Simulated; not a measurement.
Program: an electronic-structure code.

input.yaml

```yaml
crystal:
  lattice:
    - [-4.758971, -2.747593, 4.332163]
    - [4.758971, -2.747593, 4.332163]
    - [0.0, 5.495186, 4.332163]
  atoms:
    - { symbol: Al, position: [0.62961506, 0.64076938, 0.63809251] }
    - { symbol: Al, position: [0.85584439, 0.82139942, 0.7921528] }
    - { symbol: Al, position: [0.35078694, 0.35430108, 0.35719364] }
    - { symbol: Al, position: [0.14880454, 0.15207245, 0.16331045] }
    - { symbol: O, position: [0.24754152, 0.39920053, 0.59655627] }
    - { symbol: O, position: [0.40639299, 0.59417547, 0.25025161] }
    - { symbol: O, position: [0.5966655, 0.25139819, 0.40237319] }
    - { symbol: O, position: [0.74565203, 0.59236607, 0.41052552] }
    - { symbol: O, position: [0.57656671, 0.41419088, 0.7394225] }
    - { symbol: O, position: [0.40180536, 0.74746755, 0.59265651] }
    - { symbol: Al, position: [0.14264808, 0.14609113, 0.63931908] }
    - { symbol: Al, position: [0.34325348, 0.35169417, 0.8534092] }
    - { symbol: Al, position: [0.85714537, 0.84950243, 0.36376347] }
    - { symbol: Al, position: [0.65151, 0.64722643, 0.15121098] }
    - { symbol: O, position: [0.73020837, 0.90388066, 0.59187103] }
    - { symbol: O, position: [0.94016311, 0.093416, 0.33604262] }
    - { symbol: O, position: [0.10528972, 0.74205323, 0.40224315] }
    - { symbol: O, position: [0.27304599, 0.09843388, 0.4048284] }
    - { symbol: O, position: [0.10807688, 0.89359778, 0.71436813] }
    - { symbol: O, position: [0.89242848, 0.25592755, 0.61875952] }
    - { symbol: Al, position: [0.15729119, 0.63881545, 0.15416822] }
    - { symbol: Al, position: [0.35124294, 0.85174045, 0.35239853] }
    - { symbol: Al, position: [0.84212334, 0.3635963, 0.85513066] }
    - { symbol: Al, position: [0.63457244, 0.15613573, 0.64707228] }
    - { symbol: O, position: [0.75247025, 0.39985225, 0.10697995] }
    - { symbol: O, position: [0.9086677, 0.58807023, 0.7347236] }
    - { symbol: O, position: [0.09418514, 0.26714863, 0.90474129], spin: 0.07 }
    - { symbol: O, position: [0.24738818, 0.60093701, 0.90235683] }
    - { symbol: O, position: [0.09896514, 0.40106766, 0.26139326] }
    - { symbol: O, position: [0.91008314, 0.71820111, 0.13040556] }
    - { symbol: Al, position: [0.62093297, 0.15551589, 0.15757596] }
    - { symbol: Al, position: [0.85507764, 0.34886167, 0.36460671] }
    - { symbol: Al, position: [0.35274155, 0.85031988, 0.84963361] }
    - { symbol: Al, position: [0.16070006, 0.64166809, 0.64067004] }
    - { symbol: O, position: [0.25614943, 0.90155252, 0.09724413] }
    - { symbol: O, position: [0.39196922, 0.09695499, 0.75119248] }
    - { symbol: O, position: [0.60001382, 0.7404906, 0.89806898] }
    - { symbol: O, position: [0.69176456, 0.15094061, 0.89877624], spin: 0.08 }
    - { symbol: O, position: [0.59407182, 0.89914814, 0.2531267] }
    - { symbol: O, position: [0.38983012, 0.25927827, 0.10093053] }
    - { symbol: As, position: [0.89945864, 0.99736725, 0.01449899], spin: 0.15 }
magnetization:
  spin_polarized: true
basis:
  ecutwfc: 420.0
kpoints:
  mp_grid: { grid: [2, 2, 2] }
hamiltonian:
  xc: lda
  pseudopotentials: { kind: paw, paw: { folder: soft_1 } }
scf:
  occupations: { method: gaussian, width: 0.02 }
  lower_state_search: "off"
  max_iter: 90
neb:
  images: 2
  f_tol: 0.05
  max_iterations: 8
  order_check: false
  climbing: false
  final_atoms:
    - { symbol: Al, position_ang: [0.64511186, 0.63548148, 0.65103104] }
    - { symbol: Al, position_ang: [0.87919842, 0.84259882, 0.84443394] }
    - { symbol: Al, position_ang: [0.3394772, 0.35937121, 0.35824911] }
    - { symbol: Al, position_ang: [0.14738478, 0.15047904, 0.14950563] }
    - { symbol: O, position_ang: [0.25263337, 0.40345736, 0.60072628] }
    - { symbol: O, position_ang: [0.39472759, 0.59783324, 0.25789608] }
    - { symbol: O, position_ang: [0.59156277, 0.2651959, 0.41175604] }
    - { symbol: O, position_ang: [0.75449918, 0.58937882, 0.4074819] }
    - { symbol: O, position_ang: [0.60781494, 0.38127483, 0.74380057] }
    - { symbol: O, position_ang: [0.40117266, 0.73858866, 0.59883219] }
    - { symbol: Al, position_ang: [0.1569728, 0.14664043, 0.64829393] }
    - { symbol: Al, position_ang: [0.35763882, 0.36093825, 0.85376624] }
    - { symbol: Al, position_ang: [0.84865403, 0.84877728, 0.3525894] }
    - { symbol: Al, position_ang: [0.64293441, 0.63608182, 0.15042733] }
    - { symbol: O, position_ang: [0.74765597, 0.89299309, 0.60004461] }
    - { symbol: O, position_ang: [0.90007728, 0.10195742, 0.25932077] }
    - { symbol: O, position_ang: [0.09371599, 0.74977343, 0.40575259] }
    - { symbol: O, position_ang: [0.25283827, 0.09770608, 0.39896424] }
    - { symbol: O, position_ang: [0.1102668, 0.89915696, 0.74058614] }
    - { symbol: O, position_ang: [0.9235711, 0.2604234, 0.58574923] }
    - { symbol: Al, position_ang: [0.14885952, 0.64753202, 0.14816378] }
    - { symbol: Al, position_ang: [0.34279417, 0.84584163, 0.36114773] }
    - { symbol: Al, position_ang: [0.86560629, 0.35291414, 0.84368187] }
    - { symbol: Al, position_ang: [0.65813626, 0.1448174, 0.63638593] }
    - { symbol: O, position_ang: [0.77002569, 0.4081783, 0.09592473] }
    - { symbol: O, position_ang: [0.90339749, 0.59769519, 0.74852064] }
    - { symbol: O, position_ang: [0.10823544, 0.24886655, 0.9028984] }
    - { symbol: O, position_ang: [0.22687913, 0.59522038, 0.90142963] }
    - { symbol: O, position_ang: [0.0983231, 0.40727212, 0.25243851] }
    - { symbol: O, position_ang: [0.90613724, 0.74684241, 0.10075096] }
    - { symbol: Al, position_ang: [0.64423994, 0.20802412, 0.17826274] }
    - { symbol: Al, position_ang: [0.87049305, 0.3617732, 0.35915453] }
    - { symbol: Al, position_ang: [0.35123085, 0.836605, 0.84782207] }
    - { symbol: Al, position_ang: [0.14925009, 0.64281477, 0.64564179] }
    - { symbol: O, position_ang: [0.24396004, 0.9028395, 0.09831685] }
    - { symbol: O, position_ang: [0.40614951, 0.09514181, 0.73290956] }
    - { symbol: O, position_ang: [0.55958636, 0.66364623, 0.90660611] }
    - { symbol: O, position_ang: [0.80827826, 0.10124201, 0.84927919] }
    - { symbol: O, position_ang: [0.59008369, 0.86937201, 0.28157095] }
    - { symbol: O, position_ang: [0.39214142, 0.2860142, 0.10620406] }
    - { symbol: As, position_ang: [0.60032143, 0.98522234, 0.0028366] }
```

Run as:

```bash
$ dft run input.yaml --threads 4 --pin off --max-ram 10240MiB --backend cpu --events-out ev --progress --plain --runs-dir out
```

What does the program answer?

The program refused the input.

```
Error: 41 input errors — fix all and re-run
  1. invalid value for `neb.final_atoms`: atom 0 takes position alone, and under basis.gaussian position_ang alone
  2. invalid value for `neb.final_atoms`: atom 1 takes position alone, and under basis.gaussian position_ang alone
  3. invalid value for `neb.final_atoms`: atom 2 takes position alone, and under basis.gaussian position_ang alone
  4. invalid value for `neb.final_atoms`: atom 3 takes position alone, and under basis.gaussian position_ang alone
  5. invalid value for `neb.final_atoms`: atom 4 takes position alone, and under basis.gaussian position_ang alone
  6. invalid value for `neb.final_atoms`: atom 5 takes position alone, and under basis.gaussian position_ang alone
  7. invalid value for `neb.final_atoms`: atom 6 takes position alone, and under basis.gaussian position_ang alone
[...]
 39. invalid value for `neb.final_atoms`: atom 38 takes position alone, and under basis.gaussian position_ang alone
 40. invalid value for `neb.final_atoms`: atom 39 takes position alone, and under basis.gaussian position_ang alone
 41. invalid value for `neb.final_atoms`: atom 40 takes position alone, and under basis.gaussian position_ang alone
```

Timing: the LDA path search behind this (41 atoms in its input) lasted 0.03 s of wall time on 4 threads of Intel Xeon Platinum 8375C (Ice Lake). The host was shared with other jobs. The program was a development build.
